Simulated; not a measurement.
# Ti2CuSb3: structure and electronic properties

Aim: for Ti2CuSb3, relax cell and atoms and see whether it has a gap, which orbitals make up the states near it and how charge is shared.

Method: DFT r2SCAN, scalar-relativistic, plane waves, PAW.

## (1) Starting point

Symmetry: P-4m2, No. 115, tetragonal system. The conventional cell has a = 3.924 Å, b = 3.924 Å, c = 8.645 Å, α = 90.00°, β = 90.00°, γ = 90.00°. Ti (site symmetry 2mm) has 7 Sb at 2.95 to 3.04 Å and 2 Cu at 3.04 Å as nearest neighbours. Around Cu (site symmetry -4m2) lie 4 Sb at 2.77 Å and 4 Ti at 3.04 Å. Sb (site symmetry 2mm) is surrounded by 5 Ti at 2.95 to 3.01 Å. Around Sb (site symmetry -4m2) lie 4 Cu at 2.77 Å and 4 Ti at 3.04 Å.

As a file:

```xyz
6
Lattice="3.9238 0.0000 0.0000 0.0000 3.9238 0.0000 0.0000 0.0000 8.6445" Properties=species:S:1:pos:R:3 pbc="T T T"
Ti    0.0000    1.9619    6.3235
Ti    1.9619    0.0000    2.3210
Cu    0.0000    0.0000    0.0000
Sb    0.0000    1.9619    3.3152
Sb    1.9619    0.0000    5.3293
Sb    1.9619    1.9619    0.0000
```

The structure comes from the Crystallography Open Database.

## (2) Probe: one point at the start

input.yaml reads:

```yaml
crystal:
  lattice:
    - [3.9238, 0.0, 0.0]
    - [0.0, 3.9238, 0.0]
    - [0.0, 0.0, 8.6445]
  atoms:
    - { symbol: Ti, position: [0.0, 0.5, 0.7315] }
    - { symbol: Ti, position: [0.5, 0.0, 0.2685] }
    - { symbol: Cu, position: [0.0, 0.0, 0.0] }
    - { symbol: Sb, position: [0.0, 0.5, 0.3835] }
    - { symbol: Sb, position: [0.5, 0.0, 0.6165] }
    - { symbol: Sb, position: [0.5, 0.5, 0.0] }
basis:
  ecutwfc: 500
kpoints:
  mp_grid: { grid: [6, 6, 2] }
hamiltonian:
  xc: r2scan
scf:
  occupations: { method: gaussian, width: 0.1 }
output:
  forces: true
  stress: true
  eigenvalues: true
```

On the command line:

```
dft run input.yaml --threads 1 --pin off --max-ram 2560MiB --backend cpu --events-out ev --progress --plain --runs-dir out
```

The log of the run, cut to the lines that bear on the results:

```text
[...]
SCF converged after 12 iterations
Free energy (F): -31138.832634 eV
[...]
E sigma→0 (E₀):  -31138.814061 eV
Entropy (-TS):   -0.037146 eV (-6.191 meV/atom)
Fermi energy:    11.619068 eV
[...]
--- Forces (eV/Å), atoms counted from 1 ---
  atom   1  Ti     0.00000000     0.00000000     0.21107196
  atom   2  Ti    -0.00000000     0.00000000    -0.21107196
  atom   3  Cu     0.00000000     0.00000000     0.00000000
  atom   4  Sb     0.00000000     0.00000000    -0.35777204
  atom   5  Sb     0.00000000     0.00000000     0.35777204
  atom   6  Sb     0.00000000     0.00000000     0.00000000
[...]
--- Stress (GPa, compression-positive) ---
       -8.921423       0.000000      -0.000000
        0.000000      -8.921423       0.000000
       -0.000000       0.000000      -8.690857
  P = ⅓ Tr σ = -8.8446 GPa (-88.446 kbar)
--- Band table (eV; the first three rows and the last of 20) ---
[...]
```

Wall time 37 s (1 thread of Arm Neoverse V1, shared host); peak memory 0.64 GiB.

From the probe: pressure -8.8 GPa, largest force 0.36 eV/Å, gap on this mesh none (metal). With stress or forces this large, a rough relaxation on a coarse mesh goes ahead of the careful one.

(Part 1 of 4 ends here.)
